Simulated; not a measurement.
# CH3AlOS2: a few dozen steps of dynamics

What does CH3AlOS2 do in its first 60 fs at constant energy, with the temperature set to 700 K?

The runs use an electronic-structure code, Gaussian basis; revPBE/6-31G* with D3(BJ) with three-body dispersion.

### Step 1. Structure used throughout

The geometry comes from an earlier relaxation with PBE0-D4 in a triple-zeta def2 set; it is a stationary point, not always the lowest conformer.

SMILES `[SH][Al]1[O]C[S]1`, 8 atoms, charge 0, spin multiplicity 1.

Atoms are counted from 1 here; the program's logs count them from 0.

Bond lengths: S1–Al2 2.162 Å, S1–H6 1.346 Å, Al2–O3 1.719 Å, Al2–S5 2.149 Å, O3–C4 1.408 Å, C4–S5 1.879 Å, C4–H7 1.092 Å, C4–H8 1.092 Å. Angles: Al2–S1–H6 91.0°, S1–Al2–O3 130.7°, S1–Al2–S5 142.8°, O3–Al2–S5 86.5°, Al2–O3–C4 95.6°, O3–C4–S5 107.7°, O3–C4–H7 111.3°, O3–C4–H8 111.3°, S5–C4–H7 107.9°, S5–C4–H8 107.9°, H7–C4–H8 110.6°, Al2–S5–C4 70.2°.

### Step 2. The run

File in.yaml:

```yaml
crystal:
  periodic: [false, false, false]
  atoms:
    - {symbol: S, position_ang: [1.408618, -2.242504, 1.373756]}
    - {symbol: Al, position_ang: [0.399731, -0.593350, 0.405167]}
    - {symbol: O, position_ang: [-0.323021, -0.480717, -1.150506]}
    - {symbol: C, position_ang: [-0.736549, 0.858047, -1.013479]}
    - {symbol: S, position_ang: [-0.199971, 1.451035, 0.687337]}
    - {symbol: H, position_ang: [1.626343, -1.494150, 2.471538]}
    - {symbol: H, position_ang: [-0.259777, 1.498845, -1.757869]}
    - {symbol: H, position_ang: [-1.823275, 0.945692, -1.071744]}
basis:
  gaussian: {orbitals: "6-31G*"}
hamiltonian: {xc: {name: revPBE}, dispersion: d3bjatm}
md: {timestep: 2 fs, n_steps: 30, ensemble: nve, temperature: 700, initial_velocities: maxwell_boltzmann, seed: 378}
```

Run with:

```
dft run in.yaml --threads 2 --pin off --events-out ev --progress --plain --max-ram 4352MiB
```

What it wrote:

```text
Functional definition: revPBE
  name "revPBE"
  cite "Zhang & Yang, Phys. Rev. Lett. 80, 890 (1998) doi:10.1103/PhysRevLett.80.890"
  cite "Perdew, Burke & Ernzerhof, Phys. Rev. Lett. 77, 3865 (1996) doi:10.1103/PhysRevLett.77.3865"
  parameter kappa = 1.245
  parameter beta = 0.06672455060314922
  exchange = pbe_x(kappa = kappa, mu = beta*pi^2/3)
  correlation = pbe_c(beta = beta)
1058 factors; their error is unknown
mean field evaluation 1: about -31388.9563 eV, gradient 5.5e1 eV
mean field evaluation 2: about -31319.1560 eV, gradient 1.7e2 eV
mean field evaluation 4: about -31395.0494 eV, gradient 1.5e1 eV
mean field evaluation 8: about -31395.6119 eV, gradient 1.1e-1 eV
mean field evaluation 16: about -31395.5553 eV, gradient 1.2e-3 eV
mean field -31395.55533113 eV, -1153.7653777471 hartree, gradient 5.0e-5 eV, S^2 0.000000; 0 other end points of the search recorded, 0 dependent functions left out
the calculation of the forces begins
reference -31395.55537941 eV, -1153.7653795216 hartree; 31, 31 occupied and 62, 62 virtual orbitals, 1058 factors
md step     0: t =     0.00 fs  T =   700.0 K  F+E_penalty+E_count = -31396.05274363 eV  E_kin = 0.542892 eV  conserved = -31395.50985164 eV  (29 SCF iters)
these checks for a lower state are left out or cut short: starts, cluster_reference, orbital_swaps, neighbouring_geometries, increment
1058 factors; their error is unknown
mean field -31395.34060922 eV, -1153.7574868626 hartree, gradient 1.3e-5 eV, S^2 0.000000; 0 other end points of the search recorded, 0 dependent functions left out
the calculation of the forces begins
reference -31395.34065751 eV, -1153.7574886374 hartree; 31, 31 occupied and 62, 62 virtual orbitals, 1058 factors
md step     1: t =     2.00 fs  T =   505.2 K  F+E_penalty+E_count = -31395.83810791 eV  E_kin = 0.391796 eV  conserved = -31395.44631232 eV  (29 SCF iters, 5 dispersion substeps)
these checks for a lower state are left out or cut short: starts, cluster_reference, orbital_swaps, neighbouring_geometries, increment
1058 factors; their error is unknown
mean field evaluation 32: about -31395.3870 eV, gradient 1.2e-5 eV
mean field -31395.38697503 eV, -1153.7591907749 hartree, gradient 1.2e-5 eV, S^2 0.000000; 0 other end points of the search recorded, 0 dependent functions left out
the calculation of the forces begins
reference -31395.38702335 eV, -1153.7591925504 hartree; 31, 31 occupied and 62, 62 virtual orbitals, 1058 factors
md step     2: t =     4.00 fs  T =   495.2 K  F+E_penalty+E_count = -31395.88269609 eV  E_kin = 0.384042 eV  conserved = -31395.49865384 eV  (30 SCF iters, 5 dispersion substeps)
[... from here on, the SCF cycles and remarks between the steps are left out ...]
md step     3: t =     6.00 fs  T =   339.8 K  F+E_penalty+E_count = -31395.74002878 eV  E_kin = 0.263522 eV  conserved = -31395.47650722 eV  (30 SCF iters, 5 dispersion substeps)
md step     4: t =     8.00 fs  T =   197.4 K  F+E_penalty+E_count = -31395.61048446 eV  E_kin = 0.153078 eV  conserved = -31395.45740600 eV  (30 SCF iters, 5 dispersion substeps)
md step     5: t =    10.00 fs  T =   315.0 K  F+E_penalty+E_count = -31395.73898167 eV  E_kin = 0.244306 eV  conserved = -31395.49467571 eV  (30 SCF iters, 5 dispersion substeps)
md step     6: t =    12.00 fs  T =   299.7 K  F+E_penalty+E_count = -31395.69466842 eV  E_kin = 0.232456 eV  conserved = -31395.46221247 eV  (30 SCF iters, 5 dispersion substeps)
md step     7: t =    14.00 fs  T =   395.6 K  F+E_penalty+E_count = -31395.79878053 eV  E_kin = 0.306777 eV  conserved = -31395.49200335 eV  (30 SCF iters, 5 dispersion substeps)
md step     8: t =    16.00 fs  T =   483.6 K  F+E_penalty+E_count = -31395.86155743 eV  E_kin = 0.375068 eV  conserved = -31395.48648911 eV  (30 SCF iters, 5 dispersion substeps)
md step     9: t =    18.00 fs  T =   495.1 K  F+E_penalty+E_count = -31395.85751098 eV  E_kin = 0.383942 eV  conserved = -31395.47356910 eV  (30 SCF iters, 5 dispersion substeps)
md step    10: t =    20.00 fs  T =   570.0 K  F+E_penalty+E_count = -31395.93710016 eV  E_kin = 0.442085 eV  conserved = -31395.49501539 eV  (31 SCF iters, 5 dispersion substeps)
md step    11: t =    22.00 fs  T =   480.3 K  F+E_penalty+E_count = -31395.84690922 eV  E_kin = 0.372463 eV  conserved = -31395.47444639 eV  (30 SCF iters, 5 dispersion substeps)
md step    12: t =    24.00 fs  T =   452.7 K  F+E_penalty+E_count = -31395.85008506 eV  E_kin = 0.351131 eV  conserved = -31395.49895365 eV  (31 SCF iters, 5 dispersion substeps)
md step    13: t =    26.00 fs  T =   354.9 K  F+E_penalty+E_count = -31395.76013358 eV  E_kin = 0.275251 eV  conserved = -31395.48488218 eV  (30 SCF iters, 5 dispersion substeps)
md step    14: t =    28.00 fs  T =   225.5 K  F+E_penalty+E_count = -31395.64385176 eV  E_kin = 0.174899 eV  conserved = -31395.46895230 eV  (30 SCF iters, 5 dispersion substeps)
md step    15: t =    30.00 fs  T =   328.9 K  F+E_penalty+E_count = -31395.74483856 eV  E_kin = 0.255095 eV  conserved = -31395.48974386 eV  (30 SCF iters, 5 dispersion substeps)
md step    16: t =    32.00 fs  T =   340.9 K  F+E_penalty+E_count = -31395.75940688 eV  E_kin = 0.264426 eV  conserved = -31395.49498126 eV  (31 SCF iters, 5 dispersion substeps)
md step    17: t =    34.00 fs  T =   348.6 K  F+E_penalty+E_count = -31395.73585452 eV  E_kin = 0.270341 eV  conserved = -31395.46551338 eV  (30 SCF iters, 5 dispersion substeps)
md step    18: t =    36.00 fs  T =   493.5 K  F+E_penalty+E_count = -31395.88810245 eV  E_kin = 0.382716 eV  conserved = -31395.50538614 eV  (30 SCF iters, 5 dispersion substeps)
md step    19: t =    38.00 fs  T =   347.2 K  F+E_penalty+E_count = -31395.73785600 eV  E_kin = 0.269287 eV  conserved = -31395.46856883 eV  (30 SCF iters, 5 dispersion substeps)
md step    20: t =    40.00 fs  T =   345.5 K  F+E_penalty+E_count = -31395.74470296 eV  E_kin = 0.267926 eV  conserved = -31395.47677716 eV  (30 SCF iters, 5 dispersion substeps)
md step    21: t =    42.00 fs  T =   360.7 K  F+E_penalty+E_count = -31395.78695618 eV  E_kin = 0.279748 eV  conserved = -31395.50720845 eV  (31 SCF iters, 5 dispersion substeps)
md step    22: t =    44.00 fs  T =   198.5 K  F+E_penalty+E_count = -31395.60263072 eV  E_kin = 0.153958 eV  conserved = -31395.44867236 eV  (30 SCF iters, 5 dispersion substeps)
md step    23: t =    46.00 fs  T =   267.3 K  F+E_penalty+E_count = -31395.69981570 eV  E_kin = 0.207290 eV  conserved = -31395.49252610 eV  (30 SCF iters, 5 dispersion substeps)
md step    24: t =    48.00 fs  T =   224.9 K  F+E_penalty+E_count = -31395.64129013 eV  E_kin = 0.174451 eV  conserved = -31395.46683871 eV  (30 SCF iters, 5 dispersion substeps)
md step    25: t =    50.00 fs  T =   298.9 K  F+E_penalty+E_count = -31395.70492623 eV  E_kin = 0.231805 eV  conserved = -31395.47312091 eV  (31 SCF iters, 5 dispersion substeps)
md step    26: t =    52.00 fs  T =   423.1 K  F+E_penalty+E_count = -31395.82286719 eV  E_kin = 0.328113 eV  conserved = -31395.49475410 eV  (31 SCF iters, 5 dispersion substeps)
md step    27: t =    54.00 fs  T =   423.6 K  F+E_penalty+E_count = -31395.78142088 eV  E_kin = 0.328506 eV  conserved = -31395.45291491 eV  (30 SCF iters, 5 dispersion substeps)
md step    28: t =    56.00 fs  T =   524.4 K  F+E_penalty+E_count = -31395.90858881 eV  E_kin = 0.406703 eV  conserved = -31395.50188582 eV  (31 SCF iters, 5 dispersion substeps)
md step    29: t =    58.00 fs  T =   401.0 K  F+E_penalty+E_count = -31395.77501024 eV  E_kin = 0.311034 eV  conserved = -31395.46397647 eV  (31 SCF iters, 5 dispersion substeps)
these checks for a lower state are left out or cut short: starts, cluster_reference, orbital_swaps, neighbouring_geometries, increment
1058 factors; their error is unknown
mean field -31395.29745816 eV, -1153.7559010905 hartree, gradient 1.3e-5 eV, S^2 0.000000; 0 other end points of the search recorded, 0 dependent functions left out
the calculation of the forces begins
reference -31395.29750628 eV, -1153.7559028586 hartree; 31, 31 occupied and 62, 62 virtual orbitals, 1058 factors
1058 factors; their error is unknown
mean field evaluation 256: about -31394.6864 eV, gradient 1.6e1 eV
mean field -31395.29745816 eV, -1153.7559010905 hartree, gradient 1.4e-5 eV, S^2 0.000000; 1 other end points of the search recorded, 0 dependent functions left out
the calculation of the forces begins
reference -31395.29750627 eV, -1153.7559028586 hartree; 31, 31 occupied and 62, 62 virtual orbitals, 1058 factors
md step    30: t =    60.00 fs  T =   402.5 K  F+E_penalty+E_count = -31395.78250184 eV  E_kin = 0.312189 eV  conserved = -31395.47031253 eV  (28 SCF iters, 5 dispersion substeps)
Total energy: -31395.78254995 eV, -1153.7737278851 hartree
Atom 0 at     1.483335    -2.304057     1.317430 Å, force    -0.268338     0.320619     0.447740 eV/Å
Atom 1 at     0.293150    -0.578034     0.509738 Å, force     0.635283    -0.336356     0.635782 eV/Å
Atom 2 at    -0.313298    -0.506525    -1.138018 Å, force     0.764516    -2.348880     0.390706 eV/Å
Atom 3 at    -0.661331     0.798968    -1.041356 Å, force    -3.026910     1.794239    -0.772824 eV/Å
Atom 4 at    -0.217404     1.558208     0.657084 Å, force     0.084912    -0.571058     0.349132 eV/Å
Atom 5 at     1.449287    -2.050908     2.684688 Å, force    -0.094393     0.092376    -0.729808 eV/Å
Atom 6 at    -0.089845     1.372971    -1.764140 Å, force    -0.044922     0.669510    -0.504504 eV/Å
Atom 7 at    -1.835801     0.880975    -1.190059 Å, force     1.949851     0.379549     0.183776 eV/Å
Dipole moment:    -0.063774    -0.005751     0.219416 e Å
```

It took 50 s on 2 threads of Arm Neoverse V2, shared host.

### Step 3. The trajectory

One row in 2; energies are counted from the first frame:

| time (fs) | T (K) | potential (meV) | conserved (meV) | C4–S5 (Å) |
| --- | --- | --- | --- | --- |
| 0.0 | 700 | 0.0 | 0.00 | 1.879 |
| 4.0 | 495 | 170.0 | 11.20 | 1.846 |
| 8.0 | 197 | 442.3 | 52.45 | 1.833 |
| 12.0 | 300 | 358.1 | 47.64 | 1.846 |
| 16.0 | 484 | 191.2 | 23.36 | 1.870 |
| 20.0 | 570 | 115.6 | 14.84 | 1.909 |
| 24.0 | 453 | 202.7 | 10.90 | 1.953 |
| 28.0 | 226 | 408.9 | 40.90 | 1.990 |
| 32.0 | 341 | 293.3 | 14.87 | 2.023 |
| 36.0 | 493 | 164.6 | 4.47 | 2.043 |
| 40.0 | 345 | 308.0 | 33.07 | 2.054 |
| 44.0 | 199 | 450.1 | 61.18 | 2.053 |
| 48.0 | 225 | 411.5 | 43.01 | 2.031 |
| 52.0 | 423 | 229.9 | 15.10 | 1.999 |
| 56.0 | 524 | 144.2 | 7.97 | 1.957 |
| 60.0 | 403 | 270.2 | 39.54 | 1.913 |

Positions (Å) and forces (eV/Å) at 60.0 fs:

```xyz
8

S     1.483   -2.304    1.317   -0.268    0.321    0.448
Al    0.293   -0.578    0.510    0.635   -0.336    0.636
O    -0.313   -0.507   -1.138    0.765   -2.349    0.391
C    -0.661    0.799   -1.041   -3.027    1.794   -0.773
S    -0.217    1.558    0.657    0.085   -0.571    0.349
H     1.449   -2.051    2.685   -0.094    0.092   -0.730
H    -0.090    1.373   -1.764   -0.045    0.670   -0.505
H    -1.836    0.881   -1.190    1.950    0.380    0.184
```

### Step 4. Summary of results

| quantity | value |
| --- | --- |
| length | 30 steps of 2.0 fs |
| temperature, first and last frame | 700, 403 K |
| temperature, second half | mean 358 K, from 199 to 524 K |
| swing of the potential | 450 meV |
| largest change of the conserved energy | 63.54 meV |
| range of C4–S5 | 1.833 to 2.055 Å |

The temperature starts at 700 K and ranges from 197 to 700 K; in so small a system it swings widely. The conserved energy moves by 63.54 meV, 14.1 % of the potential's swing: the step is long for the fastest motion. C4–S5 swings as far as any bond, by 0.22 Å; no bond breaks. A run of 60 fs gives no averages.
